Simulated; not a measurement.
# InAg (Pm-3m): a series of runs, part 3 of 3

## Step 6: Phonons, PBEsol

input.yaml

```yaml
crystal:
  lattice:
    - [3.46478866, 0.0, 0.0]
    - [0.0, 3.46478866, 0.0]
    - [0.0, 0.0, 3.46478866]
  atoms:
    - { symbol: In, position: [0.5, 0.5, 0.5] }
    - { symbol: Ag, position: [0.0, 0.0, 0.0] }
hamiltonian:
  xc: pbesol
  pseudopotentials: { kind: paw }
kpoints:
  mp_grid: { grid: [6, 6, 6] }
scf:
  occupations: { method: fermi_dirac, width: 0.05 }
phonons:
  method: dfpt
```

Potentials or basis: built-in PAW.

Launch:

```sh
> dft run input.yaml --threads 2 --pin off --max-ram 5632MiB --backend cpu --events-out ev --progress --plain --runs-dir out
```

What it wrote:

```text
Warning: RAYON_NUM_THREADS=2 ignored (pool sized by the plan → 2); use --threads N
Engine: dft, x86_64-unknown-linux-gnu
Pseudopotentials: kind: paw
Pseudopotential: In, paw, valence charge 13, recommended cutoff 420 eV (normal), In.paw
Pseudopotential: Ag, paw, valence charge 19, recommended cutoff 420 eV (normal), Ag.paw
Functional definition: PBEsol
  exchange = pbesol_x
  correlation = pbesol_c
Crystal: 2 atoms, lattice volume = 41.594 Å³
Basis set: ecut = 420 eV, 799 PW (Γ), exchange–correlation on 48×48×48 points (8 copies of the dense FFT grid, shifted against one another)
Bands: 20, of which v1, the nominal top of the filled ones, is band 16 counted from 1 (15 counted from 0)
Symmetry: 48 space group operations
k-points: 40 of 216 (irreducible under 8 space group operations, time reversal used)
Non-local potential: In, projectors of the file, l = 0: 2, l = 1: 2, l = 2: 2, l = 3: 2
Non-local potential: Ag, projectors of the file, l = 0: 3, l = 1: 2, l = 2: 2, l = 3: 1
PAW form: soft (Blöchl's): semilocal exchange-correlation on the pseudo side does not see the compensation charge
PAW frozen core: In, regenerated for the run's functional, and the local potential with it (the file was generated under x = pbe(κ = 0.804, μ = 0.2195149727645171), c = pbe(β = 0.06672455060314922))
PAW frozen core: Ag, regenerated for the run's functional, and the local potential with it (the file was generated under x = pbe(κ = 0.804, μ = 0.2195149727645171), c = pbe(β = 0.06672455060314922))
PAW one-centre angular grid: In, 590 points (default); XC on 64 Gauss nodes
PAW one-centre angular grid: Ag, 590 points (default); XC on 64 Gauss nodes
Initial density: superposition of atomic densities (neutral atoms: chi_scale 0, normalization atom), corrected by the library's trained network
Initial wavefunctions: pseudopotential atomic-orbital guess
Functional: x = pbesol(κ = 0.804, μ = 0.12345679012345678), c = pbesol(β = 0.046)
SCF iter   1: F=—  HF=-13047.606252 eV  |F-HF|=—  |Δ(HF+E_count)|=         —  Δρ=5.66e-3  dr2=9.72e-3  ethr=1.77e-3  ⟨swp⟩=5.9  Hψ=3449  notcnv=0
preconditioner: auto → Resta (q_TF=auto, 2.612 Å⁻¹)  ε∞=5.3  [insulator: Δε(μ)=0.191 eV  Ē_g=13.664 eV  σ=0.050 eV  W_gap=0.73  n_scr=18 (ndim 8)  ℏωp=28.2 eV  f_vac=0.000  D(μ)=0.86/eV (n_scr^D=6)  ε∞_Penn≈5.3]
SCF iter   2: F=—  HF=-13047.603654 eV  |F-HF|=—  |Δ(HF+E_count)|=   2.60e-3  Δρ=1.60e-3  dr2=6.22e-4  ethr=3.04e-5  ⟨swp⟩=2.6  Hψ=1702  notcnv=0  defer=1
SCF iter   3: F=—  HF=-13047.603538 eV  |F-HF|=—  |Δ(HF+E_count)|=   1.16e-4  Δρ=7.32e-4  dr2=1.35e-4  ethr=1.94e-6  ⟨swp⟩=2.4  Hψ=1092  notcnv=0  defer=1
SCF iter   4: F=—  HF=-13047.603510 eV  |F-HF|=—  |Δ(HF+E_count)|=   2.81e-5  Δρ=1.39e-4  dr2=9.79e-6  ethr=4.22e-7  ⟨swp⟩=2.2  Hψ=1162  notcnv=0  defer=1
SCF iter   5: F=—  HF=-13047.603498 eV  |F-HF|=—  |Δ(HF+E_count)|=   1.22e-5  Δρ=3.30e-5  dr2=3.00e-7  ethr=3.06e-8  ⟨swp⟩=2.1  Hψ=999  notcnv=0  defer=1
SCF iter   6: F=—  HF=-13047.603491 eV  |F-HF|=—  |Δ(HF+E_count)|=   7.53e-6  Δρ=4.51e-6  dr2=6.70e-9  ethr=9.38e-10  ⟨swp⟩=2.6  Hψ=1490  notcnv=0  defer=1
SCF iter   7: F=—  HF=-13047.603491 eV  |F-HF|=—  |Δ(HF+E_count)|=  1.44e-10  Δρ=9.00e-7  dr2=2.30e-10  ethr=2.09e-11  ⟨swp⟩=2.0  Hψ=1281  notcnv=0  defer=1
SCF iter   8: F=-13047.603491 eV  HF=-13047.603491 eV  |F-HF|=0.00e0  |Δ(HF+E_count)|=  1.82e-12  Δρ=5.66e-8  dr2=1.12e-12  ethr=1.00e-12  ⟨swp⟩=4.6  Hψ=3746  notcnv=0
SCF 1 converged in 8 iterations: F = -13047.603491 eV  dr2 = 1.12e-12
DFPT response loops at Γ: preconditioner auto → Kerker (q_TF=auto, 2.612 Å⁻¹) (partly filled bands, converged f_vac=0.000); β = 1.00, the filter's whole step (`scf.mixing.beta` (0.50) is not read by the response loops under this deck's `scf.mixing.preconditioner`; to damp them name `kerker` or `kerker_dos`, under which they read `scf.mixing.beta`, and type it under 1.00, their step now; both keys bind the ground state too); Broyden in place of MSR1
SCF converged after 8 iterations
Free energy (F): -13047.603491 eV
Harris-Foulkes:  -13047.603491 eV  (|F-HF|=0.00e0)
Internal energy: -13047.596500 eV  (E = F + TS)
E sigma→0 (E₀):  -13047.599995 eV
Entropy (-TS):   -0.006990 eV (-3.495 meV/atom)
Fermi energy:    13.769205 eV
--- Per-component energies (eV) ---
  E_band       = -290.610845
  E_kinetic    = 769.603672
  E_local      = -3546.727496  (includes V_loc(G=0)·N_el)
  E_nonlocal   = 450.462689
  E_hartree    = 1541.346418
  E_xc         = -397.354802
  E_vxc        = -334.391426  (∫ρ·V_xc dr)
  E_paw        = -7917.448230  (= ΣΔE_a)
  E_vpaw       = -712.251462  (= ΣTr[D̂ρ^β])
  E_aug_tail   = 0.000309  (compensation charges beyond the density's cutoff)
  E_ewald      = -3948.037702
  E_core_change = 0.558642  (= ΣΔE_core)
  E_smearing   = -0.006990  (= −TS)
  E_closure    = -0.000000  (closes the sum)
  Σ components = -13047.603491   (vs F -13047.603491, Δ=0.00e0)
--- Band table (eV; the first three rows and the last of 40) ---
  k-point 0: bands = ["-78.6210", "-42.1213", "-42.1213", "-42.1213", "-0.9816", "-0.9816", "-0.7305", "-0.7305", "-0.7305", "4.2690", "8.4069", "8.4069", "9.2328", "9.2328", "9.2328", "16.9189", "16.9189", "16.9189", "19.8857", "22.1080"]
  k-point 1: bands = ["-78.6209", "-42.1235", "-42.1211", "-42.1211", "-0.9737", "-0.9247", "-0.7485", "-0.7485", "-0.7257", "4.6497", "8.4129", "8.4821", "9.0990", "9.0990", "9.2252", "14.4610", "17.5260", "17.5260", "20.7374", "22.1864"]
  k-point 2: bands = ["-78.6208", "-42.1278", "-42.1208", "-42.1208", "-0.9577", "-0.8115", "-0.7840", "-0.7840", "-0.7161", "5.7631", "8.4248", "8.4708", "8.8571", "8.8571", "9.2100", "11.5523", "19.1559", "19.1559", "21.3742", "22.4030"]
  k-point 39: bands = ["-78.6201", "-42.1286", "-42.1286", "-42.1286", "-0.9079", "-0.9079", "-0.9079", "-0.5901", "-0.5901", "7.9577", "7.9577", "7.9577", "9.5866", "9.5866", "12.5680", "16.0802", "16.0802", "16.0802", "16.3294", "16.3294"]
--- Phonons (Γ-DFPT): 2 representative perturbations + reference, on 40 of 216 k-points (Σ response iterations 6) ---
  k mesh reduced under 8 symmetry operations, with k and −k counted as one. Each operation leaves every solved perturbation unchanged. A smaller set is not used because it would not reduce the number of displacements times k-points to solve
  ASR residual: 1.082e-4 → 0.000e0 eV/Å²; symmetrization residual: 8.554e-6 eV/Å²
  ASR residual per site (eV/Å²): 6.40e-6 1.08e-4
  Γ frequencies (cm⁻¹): 0.00 0.00 0.00 96.19 96.19 96.19
  non-analytic LO–TO correction: not included (Born effective charges unavailable; polar crystals: no LO–TO splitting at Γ)
```

second_order_force_constants.tsv:

```text
# format = dft-second-order-force-constants/2
# a1_ang = 3.46478866e0 0e0 0e0
# a2_ang = 0e0 3.46478866e0 0e0
# a3_ang = 0e0 0e0 3.46478866e0
[... 65 lines left out ...]
# units = eV/Å^2
# kappa	j	t1	t2	t3	kappa_j	phi_xx	phi_xy	phi_xz	phi_yx	phi_yy	phi_yz	phi_zx	phi_zy	phi_zz
0	0	0	0	0	0	1.8925650367799183e0	7.806436041249596e-31	-0e0	7.806436041249596e-31	1.8925650367799185e0	-0e0	-0e0	-0e0	1.8925650367799183e0
0	1	0	0	0	1	-1.8925650367799183e0	-7.806436041249596e-31	0e0	-7.806436041249596e-31	-1.8925650367799185e0	0e0	0e0	0e0	-1.8925650367799183e0
1	0	0	0	0	0	-1.8925650367799183e0	-7.806436041249596e-31	0e0	-7.806436041249596e-31	-1.8925650367799185e0	0e0	0e0	0e0	-1.8925650367799183e0
1	1	0	0	0	1	1.8925650367799183e0	7.806436041249596e-31	-0e0	7.806436041249596e-31	1.8925650367799185e0	-0e0	-0e0	-0e0	1.8925650367799183e0
```

It took 10 s on 2 threads of Intel Xeon at 2.50GHz (Skylake/Cascade Lake), shared host; peak memory 0.47 GiB.

Results:

```
Free energy                   : -13047.6035 eV
Band gap on the k mesh        : none (metal or under the smearing width)
Highest phonon frequency at Γ : 96 cm⁻¹
```

Phonon frequencies in cm⁻¹ (negative: imaginary):
```tsv
q point	frequencies
(0.000, 0.000, 0.000)	0 0 0 96 96 96
```

Caveat: the PAW data sets come from PBE, with cores solved anew for the run's functional, which leaves a small shift of forces and pressure.

## Step 7: Summary

| task | level | atoms under strain | gap on the mesh (eV) | pressure (GPa) |
| --- | --- | --- | --- | --- |
| elastic constants | PBEsol | relaxed | none | -2.2 |
| elastic constants | LDA | clamped | none | -5.1 |
| phonons | PBE | - | none | - |
| elastic constants | PBE | relaxed | none | 2.6 |
| phonons | PBEsol | - | none | - |

Alike in all rows: potentials or basis built-in PAW; no spin polarisation; cell as given; k mesh 6 × 6 × 6; cutoff (eV) 420; smearing fermi-dirac 0.05 eV.

Every run on the cell as given and a fine mesh finds a metal. The pressure there spans -5.1 GPa (LDA) to 2.6 GPa (PBE); a positive pressure means that this level wants a larger cell, a negative one a smaller.

Caveats: the elastic tensor has a negative eigenvalue, so either the cell is unstable as it stands or the mesh is too thin (some runs); the PAW data sets come from PBE, with cores solved anew for the run's functional, which leaves a small shift of forces and pressure (some runs); the cell is more than 3 GPa from zero pressure, which shifts response properties (some runs).

Absolute energies hang on the potentials; compare differences alone.
